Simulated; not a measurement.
# The series with 47 electrons, Ag to Cf⁵¹⁺

An exercise on one series of results from a longer session: the logs are not shown, and one member is left open.

The numbers are computed with a radial shooting solver on a logarithmic mesh, Libxc functionals (Dirac Kohn-Sham, PBEsol, spin-unpolarised, spherical densities, finite nucleus), except any that are marked as measured or tabulated.

**What is computed**

```
electrons     : 47
ions          : Ag, Sn³⁺, I⁶⁺, Ba⁹⁺, Pr¹²⁺, Sm¹⁵⁺, Tb¹⁸⁺, Er²¹⁺, Lu²⁴⁺, W²⁷⁺, Ir³⁰⁺, Hg³³⁺, Bi³⁶⁺, Rn³⁹⁺, Ac⁴²⁺, U⁴⁵⁺, Am⁴⁸⁺, Cf⁵¹⁺
configuration : [Kr] 4d10 5s1
```

The outer shells:

[Kr] 4d10 5s1
```
[Kr] core
4d [↑↓][↑↓][↑↓][↑↓][↑↓]
5s [↑ ]
```

Set-up of the first run:

Input:

```text
Z 47
configuration [Kr] 4d10 5s1
relativity Dirac
functional pbe_sol,pbe_sol
spin unpolarised
j_filling average
nucleus finite rms 4.5454 fm
c 137.035999084
```

Among the steps run: Ag; Sn³⁺; I⁶⁺; Ba⁹⁺; Pr¹²⁺; Sm¹⁵⁺; Tb¹⁸⁺; Er²¹⁺; Lu²⁴⁺; W²⁷⁺; Ir³⁰⁺; Hg³³⁺; Bi³⁶⁺; Rn³⁹⁺; Ac⁴²⁺; U⁴⁵⁺; Am⁴⁸⁺; Cf⁵¹⁺.

One table of the session follows, with a row left open; its other results are not shown here.

| ion | E (hartree) | ε(4p1/2) (eV) | ε(4p3/2) (eV) | ε(4d3/2) (eV) | ε(4d5/2) (eV) |
| --- | --- | --- | --- | --- | --- |
| Ag | -5314.59831 | -62.008 | -56.899 | -7.793 | -7.235 |
| Sn³⁺ | -6174.18104 | -124.30 | -116.69 | -55.682 | -54.617 |
| I⁶⁺ | -7107.53068 | -209.25 | -198.18 | -124.85 | -123.07 |
| Ba⁹⁺ | -8115.5829 | -313.57 | -297.90 | -212.16 | -209.42 |
| Pr¹²⁺ | -9199.6194 | -436.38 | -414.78 | -316.58 | -312.60 |
| Sm¹⁵⁺ | -10361.1200 | -577.45 | -548.34 | -437.66 | -432.08 |
| Tb¹⁸⁺ | -11601.8955 | -736.84 | -698.36 | -575.15 | -567.57 |
| Er²¹⁺ | -12923.7774 | -914.77 | -864.74 | -728.94 | -718.91 |
| Lu²⁴⁺ | -14329.0424 | -1111.6 | -1047.4 | -898.98 | -885.97 |
| W²⁷⁺ | -15820.2175 | -1327.6 | -1246.5 | -1085.3 | -1068.7 |
| Ir³⁰⁺ | -17399.9741 | -1563.5 | -1461.9 | -1287.9 | -1267.0 |
| Hg³³⁺ | -19071.4065 | -1819.8 | -1693.8 | -1506.8 | -1480.9 |
| Bi³⁶⁺ | ? | ? | ? | ? | ? |
| Rn³⁹⁺ | -22703.4960 | -2396.3 | -2207.3 | -1994.0 | -1955.5 |
| Ac⁴²⁺ | -24673.0051 | -2718.4 | -2489.1 | -2262.4 | -2216.1 |
| U⁴⁵⁺ | -26750.3906 | -3064.2 | -2787.8 | -2547.6 | -2492.3 |
| Am⁴⁸⁺ | -28942.6814 | -3435.2 | -3103.4 | -2849.6 | -2784.1 |
| Cf⁵¹⁺ | -31256.9309 | -3832.8 | -3436.2 | -3168.6 | -3091.6 |

**Question.** Estimate the row for Bi³⁶⁺.

**Answer.** E (hartree): -20838.0316; ε(4p1/2) (eV): -2097.1; ε(4p3/2) (eV): -1942.2; ε(4d3/2) (eV): -1742.1; ε(4d5/2) (eV): -1710.4. In the column «E (hartree)» it lies between Rn³⁹⁺ (-22703.4960) and Hg³³⁺ (-19071.4065).

In words: Between Ag and Cf⁵¹⁺, 5s1/2 binds 500 times more strongly and its mean radius falls by a factor 6.54. The order of these tabulated levels, which need not hold every outer shell, does not change along the series. The configuration is held, so it need not be the ground state of every ion.

Cost: 18 timed runs behind this took 0.1 to 0.12 s of wall time each (median 0.11 s), on one thread (processor not recorded).
